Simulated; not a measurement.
# CdHgP: from a guess to a relaxed structure

The task: take a trial cell of CdHgP to zero force and stress.

Computed with an electronic-structure code (DFT PBE, scalar-relativistic, plane waves, PAW, unless a step's input says otherwise).

2 further runs of the same task are left out: 1 that didn't finish, 1 set aside as unsound or not needed.

**1. The starting structure**

The structure is tetragonal, space group P4/mmm (No. 123). Conventional cell: a = 4.022 Å, b = 4.022 Å, c = 4.105 Å, α = 90.00°, β = 90.00°, γ = 90.00°. Around Cd (site symmetry 4/mmm) lie 2 P at 2.05 Å. Hg (site symmetry 4/mmm) is surrounded by 4 P at 2.84 Å. P (site symmetry 4/mmm) is surrounded by 2 Cd at 2.05 Å and 4 Hg at 2.84 Å.

Coordinates:

```cif
data_structure
_symmetry_space_group_name_H-M 'P 1'
_symmetry_Int_Tables_number 1
_cell_length_a 4.0221
_cell_length_b 4.0221
_cell_length_c 4.1048
_cell_angle_alpha 90.000
_cell_angle_beta 90.000
_cell_angle_gamma 90.000
_cell_volume 66.41
loop_
_atom_site_label
_atom_site_type_symbol
_atom_site_fract_x
_atom_site_fract_y
_atom_site_fract_z
_atom_site_occupancy
Cd1 Cd 0.50000 0.50000 0.50000 1
Hg1 Hg 0.00000 0.00000 0.00000 1
P1 P 0.50000 0.50000 0.00000 1
```

The cell is invented: species swapped into a database cell of HoCoC (P4/mmm, No. 123), with Hg on the Ho sites, Cd on the Co sites and P on the C sites. The dimensions are guesses.

**2. The guess as it stands, on a coarse mesh**

Input file input.yaml:

```yaml
crystal:
  lattice:
    - [4.02212556, 0.0, 0.0]
    - [0.0, 4.02212556, 0.0]
    - [0.0, 0.0, 4.10482503]
  atoms:
    - { symbol: Cd, position: [0.5, 0.5, 0.5] }
    - { symbol: Hg, position: [0.0, 0.0, 0.0] }
    - { symbol: P, position: [0.5, 0.5, 0.0] }
basis:
  ecutwfc: 420
kpoints:
  mp_grid: { grid: [4, 4, 4] }
hamiltonian:
  xc: pbe
scf:
  occupations: { method: gaussian, width: 0.1 }
  lower_state_search: "off"
output:
  forces: true
  stress: true
  eigenvalues: true
```

Launch:

```bash
> dft run input.yaml --threads 1 --pin off --max-ram 2048MiB --backend cpu --events-out ev --progress --plain --runs-dir out
```

Log (excerpt; [...] marks lines left out):

```text
Warning: RAYON_NUM_THREADS=1 ignored (pool sized by the plan → 1); use --threads N
[...]
Pseudopotentials: kind: paw
Pseudopotential: Cd, paw, valence charge 20, recommended cutoff 420 eV (normal), Cd.paw
Pseudopotential: Hg, paw, valence charge 20, recommended cutoff 420 eV (normal), Hg.paw
Pseudopotential: P, paw, valence charge 5, recommended cutoff 420 eV (normal), P.paw
Functional definition: PBE
[...]
Crystal: 3 atoms, lattice volume = 66.406 Å³
Basis set: ecut = 420 eV, 1325 PW (Γ), exchange–correlation on 54×54×60 points (8 copies of the dense FFT grid, shifted against one another)
Bands: 27, of which v1, the nominal top of the filled ones, is band 23 counted from 1 (22 counted from 0)
Symmetry: 16 space group operations
Space group: P4/mmm (ITA 123), of the structure as read, at distance tolerance 4.0e-5 Å
k-points: 18 of 64
[...]
SCF iter   1: F=—  HF=-22820.481234 eV  |F-HF|=—  |Δ(HF+E_count)|=         —  Δρ=2.54e-3  dr2=2.96e-3  ethr=1.77e-3  ⟨swp⟩=6.8  Hψ=2221  notcnv=0
[...]
SCF iter   6: F=-22820.480835 eV  HF=-22820.480835 eV  |F-HF|=4.71e-9  |Δ(HF+E_count)|=   2.14e-8  Δρ=1.12e-5  dr2=8.58e-8  ethr=2.22e-10  ⟨swp⟩=7.7  Hψ=2129  notcnv=0
[...]
SCF converged after 6 iterations
Free energy (F): -22820.480835 eV
[...]
E sigma→0 (E₀):  -22820.477418 eV
Entropy (-TS):   -0.006834 eV (-2.278 meV/atom)
Fermi energy:    12.371827 eV
[...]
--- Forces (eV/Å), atoms counted from 1 ---
  atom   1  Cd     0.00000000     0.00000000     0.00000000
  atom   2  Hg     0.00000000    -0.00000000     0.00000000
  atom   3  P      0.00000000     0.00000000     0.00000000
[...]
--- Stress (GPa, compression-positive) ---
        3.987065       0.000000       0.000000
        0.000000       3.987065       0.000000
        0.000000       0.000000      63.779348
  P = ⅓ Tr σ = 23.9178 GPa (239.178 kbar)
--- Band table (eV; the first three rows and the last of 18) ---
  k-point 0: bands = ["-102.7159", "-91.9796", "-53.3141", "-52.9158", "-52.9158", "-51.2008", "-51.1384", "-51.1384", "-2.1259", "1.8295", "1.8295", "2.3079", "2.4520", "2.6461", "5.1564", "5.1587", "5.3389", "5.5107", "5.5107", "8.3746", "9.4819", "9.4819", "10.6069", "13.0310", [...]
[...]
```

It took 3.2 s on 1 thread of Arm Neoverse N1, shared host; peak memory 0.32 GiB.

Read-out: pressure 23.9 GPa, largest force 0.00 eV/Å, gap on this mesh none (metal). A cheap, loose relaxation comes first.

**3. A loose first relaxation**

Changes to input.yaml since step 2:

```diff
@@ -22 +22,6 @@
   eigenvalues: true
+relax:
+  adjacent_minimum: "off"
+  f_tol: 0.04
+  max_steps: 70
+  cell: { stress_tol: 0.4 }
```

Launch:

```bash
> dft run input.yaml --threads 1 --pin off --max-ram 2048MiB --backend cpu --events-out ev --progress --plain --runs-dir out
```

Log:

```text
Warning: RAYON_NUM_THREADS=1 ignored (pool sized by the plan → 1); use --threads N
Engine: dft, aarch64-unknown-linux-gnu
Pseudopotentials: kind: paw
Pseudopotential: Cd, paw, valence charge 20, recommended cutoff 420 eV (normal), Cd.paw
Pseudopotential: Hg, paw, valence charge 20, recommended cutoff 420 eV (normal), Hg.paw
Pseudopotential: P, paw, valence charge 5, recommended cutoff 420 eV (normal), P.paw
Functional definition: PBE
  parameter kappa = 0.804
  parameter beta = 0.06672455060314922
  exchange = pbe_x(kappa = kappa, mu = beta*pi^2/3)
  correlation = pbe_c(beta = beta)
Crystal: 3 atoms, lattice volume = 66.406 Å³
Basis set: ecut = 420 eV, 1325 PW (Γ), exchange–correlation on 54×54×60 points (8 copies of the dense FFT grid, shifted against one another)
Bands: 27, of which v1, the nominal top of the filled ones, is band 23 counted from 1 (22 counted from 0)
Symmetry: 16 space group operations
Space group: P4/mmm (ITA 123), of the structure as read, at distance tolerance 4.0e-5 Å
k-points: 18 of 64
Non-local potential: Cd, projectors of the file, l = 0: 3, l = 1: 2, l = 2: 2, l = 3: 1
Non-local potential: Hg, projectors of the file, l = 0: 3, l = 1: 2, l = 2: 2, l = 3: 1
Non-local potential: P, projectors of the file, l = 0: 2, l = 1: 2, l = 2: 2
PAW form: soft (Blöchl's): semilocal exchange-correlation on the pseudo side does not see the compensation charge
PAW one-centre angular grid: Cd, 590 points (default); XC on 64 Gauss nodes
PAW one-centre angular grid: Hg, 590 points (default); XC on 64 Gauss nodes
PAW one-centre angular grid: P, 110 points (default); XC on 64 Gauss nodes
Initial density: superposition of atomic densities (neutral atoms: chi_scale 0, normalization atom), corrected by the library's trained network
Initial wavefunctions: pseudopotential atomic-orbital guess
Functional: x = pbe(κ = 0.804, μ = 0.2195149727645171), c = pbe(β = 0.06672455060314922)
SCF iter   1: F=—  HF=-22820.481234 eV  |F-HF|=—  |Δ(HF+E_count)|=         —  Δρ=2.54e-3  dr2=2.96e-3  ethr=1.77e-3  ⟨swp⟩=6.8  Hψ=2221  notcnv=0
preconditioner: auto → Resta (q_TF=auto, 2.557 Å⁻¹)  ε∞=5.8  [insulator: Δε(μ)=0.115 eV  Ē_g=11.211 eV  σ=0.100 eV  W_gap=0.57  n_scr=18 (ndim 8)  ℏωp=24.5 eV  f_vac=0.003  D(μ)=1.36/eV (n_scr^D=6)  ε∞_Penn≈5.8]
SCF iter   2: F=—  HF=-22820.480788 eV  |F-HF|=—  |Δ(HF+E_count)|=   4.46e-4  Δρ=1.32e-3  dr2=7.79e-4  ethr=6.59e-6  ⟨swp⟩=2.5  Hψ=874  notcnv=0
SCF iter   3: F=—  HF=-22820.480828 eV  |F-HF|=—  |Δ(HF+E_count)|=   3.95e-5  Δρ=2.62e-4  dr2=3.83e-5  ethr=1.73e-6  ⟨swp⟩=2.1  Hψ=758  notcnv=0
SCF iter   4: F=—  HF=-22820.480834 eV  |F-HF|=—  |Δ(HF+E_count)|=   5.86e-6  Δρ=7.26e-5  dr2=4.54e-6  ethr=8.51e-8  ⟨swp⟩=2.0  Hψ=748  notcnv=0
SCF iter   5: F=—  HF=-22820.480835 eV  |F-HF|=—  |Δ(HF+E_count)|=   1.29e-6  Δρ=2.72e-5  dr2=5.47e-7  ethr=1.01e-8  ⟨swp⟩=2.1  Hψ=757  notcnv=0
SCF iter   6: F=-22820.480835 eV  HF=-22820.480835 eV  |F-HF|=4.71e-9  |Δ(HF+E_count)|=   2.14e-8  Δρ=1.12e-5  dr2=8.58e-8  ethr=2.22e-10  ⟨swp⟩=7.7  Hψ=2129  notcnv=0
SCF 1 converged in 6 iterations: F = -22820.480835 eV  dr2 = 8.58e-8
relax step   1: F+E_penalty+E_count = -22820.48083502 eV  Δ(F+E_penalty+E_count) = +0.000e0 eV  max|allowed force component| = 6.653e-29 eV/Å  Δτ_max = 0.0000 Å  P = +23.918 GPa  Ω = 66.406 Å³  (6 SCF iters, dr2 threshold 1.00e-7 eV, accepted)
Crystal: 3 atoms, lattice volume = 70.172 Å³
Basis set: ecut = 420 eV, 1375 PW (Γ), exchange–correlation on 54×54×60 points (8 copies of the dense FFT grid, shifted against one another)
Initial density: handed on by an earlier stage of this run
Initial wavefunctions: those handed on with the density
iter 1 solved again at ethr=1.03e-4 eV; its pass at ethr=3.10e-3 eV (dr2=4.63e-2 eV) is discarded
SCF iter   1: F=—  HF=-22821.483229 eV  |F-HF|=—  |Δ(HF+E_count)|=         —  Δρ=7.21e-3  dr2=4.82e-2  ethr=1.03e-4  ⟨swp⟩=1.8  Hψ=2514  notcnv=0
preconditioner: auto → LDOS  [metal: Δε(μ)=0.063 eV  Ē_g=10.883 eV  σ=0.100 eV  W_gap=0.32  n_scr=18 (ndim 8)  ℏωp=23.9 eV  f_vac=0.015  D(μ)=2.42/eV (n_scr^D=18)  β→1.0]
SCF iter   2: F=—  HF=-22821.473211 eV  |F-HF|=—  |Δ(HF+E_count)|=   1.00e-2  Δρ=5.70e-3  dr2=1.69e-2  ethr=1.03e-4  ⟨swp⟩=2.1  Hψ=931  notcnv=0
SCF iter   3: F=—  HF=-22821.468305 eV  |F-HF|=—  |Δ(HF+E_count)|=   4.91e-3  Δρ=1.98e-3  dr2=2.28e-3  ethr=3.76e-5  ⟨swp⟩=2.0  Hψ=1032  notcnv=0
SCF iter   4: F=—  HF=-22821.467617 eV  |F-HF|=—  |Δ(HF+E_count)|=   6.88e-4  Δρ=3.62e-4  dr2=1.39e-4  ethr=5.07e-6  ⟨swp⟩=2.3  Hψ=806  notcnv=0
SCF iter   5: F=—  HF=-22821.467546 eV  |F-HF|=—  |Δ(HF+E_count)|=   7.09e-5  Δρ=7.21e-5  dr2=7.63e-6  ethr=3.09e-7  ⟨swp⟩=2.0  Hψ=743  notcnv=0
SCF iter   6: F=—  HF=-22821.467546 eV  |F-HF|=—  |Δ(HF+E_count)|=   8.75e-8  Δρ=1.91e-5  dr2=4.51e-7  ethr=1.69e-8  ⟨swp⟩=2.0  Hψ=623  notcnv=0
SCF iter   7: F=-22821.467546 eV  HF=-22821.467546 eV  |F-HF|=7.28e-8  |Δ(HF+E_count)|=   8.66e-8  Δρ=1.12e-5  dr2=9.35e-8  ethr=6.67e-10  ⟨swp⟩=6.9  Hψ=2027  notcnv=0
SCF 2 converged in 7 iterations: F = -22821.467546 eV  dr2 = 9.35e-8
relax step   2: F+E_penalty+E_count = -22821.46754601 eV  Δ(F+E_penalty+E_count) = -9.867e-1 eV  max|allowed force component| = 1.651e-28 eV/Å  Δτ_max = 0.0000 Å  P = +13.777 GPa  Ω = 70.172 Å³  energy of the carried Pulay correction = -1.349e-3 eV  (7 SCF iters, dr2 threshold 3.00e-7 eV, accepted)
Crystal: 3 atoms, lattice volume = 74.353 Å³
Basis set: ecut = 420 eV, 1455 PW (Γ), exchange–correlation on 54×54×60 points (8 copies of the dense FFT grid, shifted against one another)
iter 1 solved again at ethr=1.95e-4 eV; its pass at ethr=3.10e-3 eV (dr2=8.77e-2 eV) is discarded
SCF iter   1: F=—  HF=-22822.089731 eV  |F-HF|=—  |Δ(HF+E_count)|=         —  Δρ=7.90e-3  dr2=8.96e-2  ethr=1.95e-4  ⟨swp⟩=1.8  Hψ=2446  notcnv=0
preconditioner: auto → LDOS  [metal: Δε(μ)=0.031 eV  Ē_g=10.521 eV  σ=0.100 eV  W_gap=0.17  n_scr=18 (ndim 8)  ℏωp=23.2 eV  f_vac=0.040  D(μ)=2.19/eV (n_scr^D=18)  β→1.0]
SCF iter   2: F=—  HF=-22822.070637 eV  |F-HF|=—  |Δ(HF+E_count)|=   1.91e-2  Δρ=5.31e-3  dr2=1.44e-2  ethr=1.95e-4  ⟨swp⟩=2.1  Hψ=827  notcnv=0
SCF iter   3: F=—  HF=-22822.068022 eV  |F-HF|=—  |Δ(HF+E_count)|=   2.61e-3  Δρ=3.07e-3  dr2=7.46e-3  ethr=3.19e-5  ⟨swp⟩=2.0  Hψ=1019  notcnv=0
SCF iter   4: F=—  HF=-22822.066284 eV  |F-HF|=—  |Δ(HF+E_count)|=   1.74e-3  Δρ=1.13e-3  dr2=1.54e-3  ethr=1.66e-5  ⟨swp⟩=2.0  Hψ=623  notcnv=0
SCF iter   5: F=—  HF=-22822.065901 eV  |F-HF|=—  |Δ(HF+E_count)|=   3.83e-4  Δρ=2.30e-4  dr2=5.71e-5  ethr=3.43e-6  ⟨swp⟩=2.2  Hψ=732  notcnv=0
SCF iter   6: F=—  HF=-22822.065902 eV  |F-HF|=—  |Δ(HF+E_count)|=   1.30e-6  Δρ=3.73e-5  dr2=1.44e-6  ethr=1.27e-7  ⟨swp⟩=2.0  Hψ=745  notcnv=0
SCF iter   7: F=-22822.065902 eV  HF=-22822.065902 eV  |F-HF|=2.75e-9  |Δ(HF+E_count)|=   2.40e-7  Δρ=3.81e-6  dr2=1.01e-8  ethr=6.67e-10  ⟨swp⟩=7.2  Hψ=2166  notcnv=0
SCF 3 converged in 7 iterations: F = -22822.065902 eV  dr2 = 1.01e-8
relax step   3: F+E_penalty+E_count = -22822.06590197 eV  Δ(F+E_penalty+E_count) = -5.984e-1 eV  max|allowed force component| = 4.115e-29 eV/Å  Δτ_max = 0.0000 Å  P = +7.289 GPa  Ω = 74.353 Å³  energy of the carried Pulay correction = -2.756e-3 eV  (7 SCF iters, dr2 threshold 3.00e-7 eV, accepted)
[... from here on, the SCF cycles and remarks between the steps are left out ...]
relax step   4: F+E_penalty+E_count = -22822.42737410 eV  Δ(F+E_penalty+E_count) = -3.615e-1 eV  max|allowed force component| = 1.663e-29 eV/Å  Δτ_max = 0.0000 Å  P = +2.673 GPa  Ω = 77.155 Å³  energy of the carried Pulay correction = -3.735e-3 eV  (6 SCF iters, dr2 threshold 3.00e-7 eV, accepted)
relax step   5: F+E_penalty+E_count = -22822.59889895 eV  Δ(F+E_penalty+E_count) = -1.715e-1 eV  max|allowed force component| = 6.837e-30 eV/Å  Δτ_max = 0.0000 Å  P = +0.410 GPa  Ω = 77.284 Å³  energy of the carried Pulay correction = -3.978e-3 eV  (7 SCF iters, dr2 threshold 3.00e-7 eV, accepted)
relax step   6: F+E_penalty+E_count = -22822.62246892 eV  Δ(F+E_penalty+E_count) = -2.357e-2 eV  max|allowed force component| = 3.445e-29 eV/Å  Δτ_max = 0.0000 Å  P = +0.118 GPa  Ω = 75.271 Å³  energy of the carried Pulay correction = -3.546e-3 eV  (7 SCF iters, dr2 threshold 3.00e-7 eV, accepted)
relax step   7: F+E_penalty+E_count = -22822.62594563 eV  Δ(F+E_penalty+E_count) = -3.477e-3 eV  max|allowed force component| = 5.259e-31 eV/Å  Δτ_max = 0.0000 Å  P = -0.178 GPa  Ω = 76.257 Å³  energy of the carried Pulay correction = -3.784e-3 eV  (6 SCF iters, dr2 threshold 3.00e-7 eV, accepted)
relax step   8: F+E_penalty+E_count = -22822.68018699 eV  Δ(F+E_penalty+E_count) = -5.424e-2 eV  max|allowed force component| = 8.020e-30 eV/Å  Δτ_max = 0.0000 Å  P = +0.949 GPa  Ω = 76.257 Å³  stress off target by 3.20e0 GPa  SCF on the basis re-selected at this cell (its energy is not comparable with the rows above)  (7 SCF iters)
relax step   9: F+E_penalty+E_count = -22822.68561042 eV  Δ(F+E_penalty+E_count) = -5.423e-3 eV  max|allowed force component| = 6.287e-28 eV/Å  Δτ_max = 0.0000 Å  P = -0.856 GPa  Ω = 79.174 Å³  energy of the carried Pulay correction = -8.388e-4 eV  (7 SCF iters, dr2 threshold 3.00e-7 eV, accepted)
relax step  10: F+E_penalty+E_count = -22822.69358156 eV  Δ(F+E_penalty+E_count) = -7.971e-3 eV  max|allowed force component| = 8.940e-30 eV/Å  Δτ_max = 0.0000 Å  P = -0.056 GPa  Ω = 77.475 Å³  energy of the carried Pulay correction = -3.389e-4 eV  (6 SCF iters, dr2 threshold 3.00e-7 eV, accepted)
iter 1 solved again at ethr=2.95e-8 eV; its pass at ethr=3.10e-3 eV (dr2=1.33e-5 eV) is discarded
SCF iter   1: F=—  HF=-22822.693524 eV  |F-HF|=—  |Δ(HF+E_count)|=         —  Δρ=1.70e-4  dr2=7.29e-7  ethr=2.95e-8  ⟨swp⟩=4.3  Hψ=3495  notcnv=0
preconditioner: auto → LDOS  [metal: Δε(μ)=0.108 eV  Ē_g=10.102 eV  σ=0.100 eV  W_gap=0.49  n_scr=20 (ndim 8)  ℏωp=22.7 eV  f_vac=0.031  D(μ)=1.74/eV (n_scr^D=6)  β→1.0]
SCF iter   2: F=—  HF=-22822.693885 eV  |F-HF|=—  |Δ(HF+E_count)|=   3.62e-4  Δρ=1.67e-5  dr2=1.32e-7  ethr=1.62e-9  ⟨swp⟩=2.1  Hψ=860  notcnv=0
SCF iter   3: F=—  HF=-22822.693885 eV  |F-HF|=—  |Δ(HF+E_count)|=   7.26e-8  Δρ=1.18e-5  dr2=8.75e-8  ethr=2.92e-10  ⟨swp⟩=2.0  Hψ=878  notcnv=0
SCF iter   4: F=—  HF=-22822.693885 eV  |F-HF|=—  |Δ(HF+E_count)|=   2.80e-8  Δρ=4.53e-6  dr2=1.36e-8  ethr=1.94e-10  ⟨swp⟩=2.0  Hψ=591  notcnv=0
SCF iter   5: F=-22822.693885 eV  HF=-22822.693885 eV  |F-HF|=5.38e-10  |Δ(HF+E_count)|=   2.13e-9  Δρ=1.70e-6  dr2=1.57e-9  ethr=4.27e-12  ⟨swp⟩=4.8  Hψ=2287  notcnv=0
SCF 11 converged in 5 iterations: F = -22822.693885 eV  dr2 = 1.57e-9
relax step  11: F+E_penalty+E_count = -22822.69388511 eV  Δ(F+E_penalty+E_count) = -3.036e-4 eV  max|allowed force component| = 8.283e-30 eV/Å  Δτ_max = 0.0000 Å  P = -0.061 GPa  Ω = 77.475 Å³  stress off target by 2.23e-1 GPa  SCF on the basis re-selected at this cell (its energy is not comparable with the rows above)  (5 SCF iters)
basis re-selected at this cell: Δ(F+E_penalty+E_count) = -3.036e-4 eV, ΔP = -0.005 GPa vs the last step (what re-selecting the basis moved, of the pressure what is left beyond the Pulay correction that the steps carried, after the strain that the cell walked since its last selection, with what the two solves' SCF thresholds leave and, on support functions, any second-order correction that the steps lacked; it is no measure of the basis error at this ecutwfc). This SCF's stress stands 2.23e-1 GPa from its target on what of the cell is left free (relax.cell.stress_tol is 4.00e-1 GPa) and its largest allowed force component is 8.28e-30 eV/Å (relax.f_tol is 4.00e-2 eV/Å): within both
SCF converged after 5 iterations
Free energy (F): -22822.693885 eV
Harris-Foulkes:  -22822.693885 eV  (|F-HF|=5.38e-10)
Internal energy: -22822.685172 eV  (E = F + TS)
E sigma→0 (E₀):  -22822.689529 eV
Entropy (-TS):   -0.008713 eV (-2.904 meV/atom)
Fermi energy:    9.899001 eV
--- Per-component energies (eV) ---
  E_band       = -957.874189
  E_kinetic    = 1176.608003
  E_local      = -6782.421931  (includes V_loc(G=0)·N_el)
  E_nonlocal   = 137.910689
  E_hartree    = 3020.556638
  E_xc         = -457.586659
  E_vxc        = -543.258558  (∫ρ·V_xc dr)
  E_paw        = -14595.908860  (= ΣΔE_a)
  E_vpaw       = -987.829537  (= ΣTr[D̂ρ^β])
  E_aug_tail   = 0.000938  (compensation charges beyond the density's cutoff)
  E_ewald      = -5321.843991
  E_smearing   = -0.008713  (= −TS)
  E_closure    = -0.000000  (closes the sum)
  Σ components = -22822.693885   (vs F -22822.693885, Δ=0.00e0)
--- Forces (eV/Å), atoms counted from 1 ---
  atom   1  Cd     0.00000000     0.00000000     0.00000000
  atom   2  Hg     0.00000000     0.00000000     0.00000000
  atom   3  P      0.00000000     0.00000000     0.00000000
  max |Σ_I F_I| component: 1.30e-29 eV/Å
--- Stress (GPa, compression-positive) ---
       -0.202983       0.000000       0.000000
        0.000000      -0.202983       0.000000
        0.000000       0.000000       0.223484
  P = ⅓ Tr σ = -0.0608 GPa (-0.608 kbar)
--- Band table (eV; the first three rows and the last of 18) ---
  k-point 0: bands = ["-105.0866", "-93.1572", "-54.2217", "-54.2070", "-54.2070", "-53.5374", "-53.5206", "-53.5206", "-2.2211", "0.8997", "0.9688", "0.9688", "1.0935", "1.1001", "2.7224", "2.9287", "2.9790", "3.1618", "3.1618", "6.0513", "7.8402", "8.1926", "8.1926", "8.8287", "14.7936", "15.8657", "16.4553"]
  k-point 1: bands = ["-105.0866", "-93.1572", "-54.2217", "-54.2070", "-54.2070", "-53.5374", "-53.5206", "-53.5206", "-1.9872", "0.8184", "0.9049", "0.9589", "0.9589", "1.0962", "2.7168", "2.9252", "3.0616", "3.1386", "3.1386", "4.7000", "8.3854", "8.3854", "8.6655", "10.2566", "14.4781", "15.5681", "15.5681"]
  k-point 2: bands = ["-105.0866", "-93.1572", "-54.2217", "-54.2070", "-54.2070", "-53.5374", "-53.5206", "-53.5206", "-1.6760", "0.4213", "0.9102", "0.9490", "0.9490", "1.0989", "2.7111", "2.9217", "3.1163", "3.1163", "3.2504", "3.9457", "8.5875", "8.5954", "8.5954", "12.5366", "14.8828", "14.8828", "15.1443"]
  k-point 17: bands = ["-105.0866", "-93.1572", "-54.2216", "-54.2076", "-54.2076", "-53.5373", "-53.5215", "-53.5215", "-0.8706", "0.4728", "0.8473", "0.8473", "0.9564", "1.1653", "2.9324", "2.9324", "3.1367", "3.3493", "4.3060", "6.2620", "6.4241", "6.4241", "6.9318", "11.1694", "11.1694", "12.3322", "15.4660"]
--- Relaxed structure (9 steps of the walk, 9 accepted, 2 SCFs on fresh bases) ---
  F+E_penalty+E_count = -22822.69388511 eV   max|allowed force component| = 8.283e-30 eV/Å   (the final SCF, on the basis selected at the relaxed cell)
  cell:  # Å, volume = 77.4753 Å³
    - [3.906745474720531, 1.4346811990135137e-33, 0.0]
    - [1.625972025548649e-33, 3.9067454747205304, 0.0]
    - [0.0, 0.0, 5.0761315326232745]
  atoms:
    - { symbol: Cd, position: [0.5, 0.5, 0.5] }
    - { symbol: Hg, position: [-3.3362500445328697e-34, 3.41901722700563e-35, 0.0] }
    - { symbol: P, position: [0.5, 0.5, 0.0] }
```

It took 45 s on 1 thread of Arm Neoverse N1, shared host; peak memory 0.35 GiB.

Step by step:

| step | energy from step 1 (eV/cell) | largest force component (eV/Å) | pressure (GPa) | volume (Å³) |
| --- | --- | --- | --- | --- |
| 1 | 0.0000 | 0.0000 | 23.92 | 66.41 |
| 2 | -0.9867 | 0.0000 | 13.78 | 70.17 |
| 3 | -1.5851 | 0.0000 | 7.29 | 74.35 |
| 4 | -1.9465 | 0.0000 | 2.67 | 77.15 |
| 5 | -2.1181 | 0.0000 | 0.41 | 77.28 |
| 6 | -2.1416 | 0.0000 | 0.12 | 75.27 |
| 7 | -2.1451 | 0.0000 | -0.18 | 76.26 |
| 8 | -2.1994 | 0.0000 | 0.95 | 76.26 |
| 9 | -2.2048 | 0.0000 | -0.86 | 79.17 |
| 10 | -2.2127 | 0.0000 | -0.06 | 77.48 |
| 11 | -2.2131 | 0.0000 | -0.06 | 77.48 |

Step 1 is the start. Steps 8, 11 each repeat the geometry before them on a plane-wave basis chosen anew, so the energy can jump there without any move.

|  | before | after | change |
| --- | --- | --- | --- |
| a (Å) | 4.022 | 3.907 | -2.9 % |
| b (Å) | 4.022 | 3.907 | -2.9 % |
| c (Å) | 4.105 | 5.076 | +23.7 % |
| volume (Å³/atom) | 22.14 | 25.83 | +16.7 % |
| shortest distance (Å) | 2.052 | 2.538 | +23.7 % |
| space group (0.01 Å) | P4/mmm | P4/mmm | same |

The run keeps the 16 symmetry operations of the start, so it could not have lowered the symmetry.

[end of part 1 of 2]
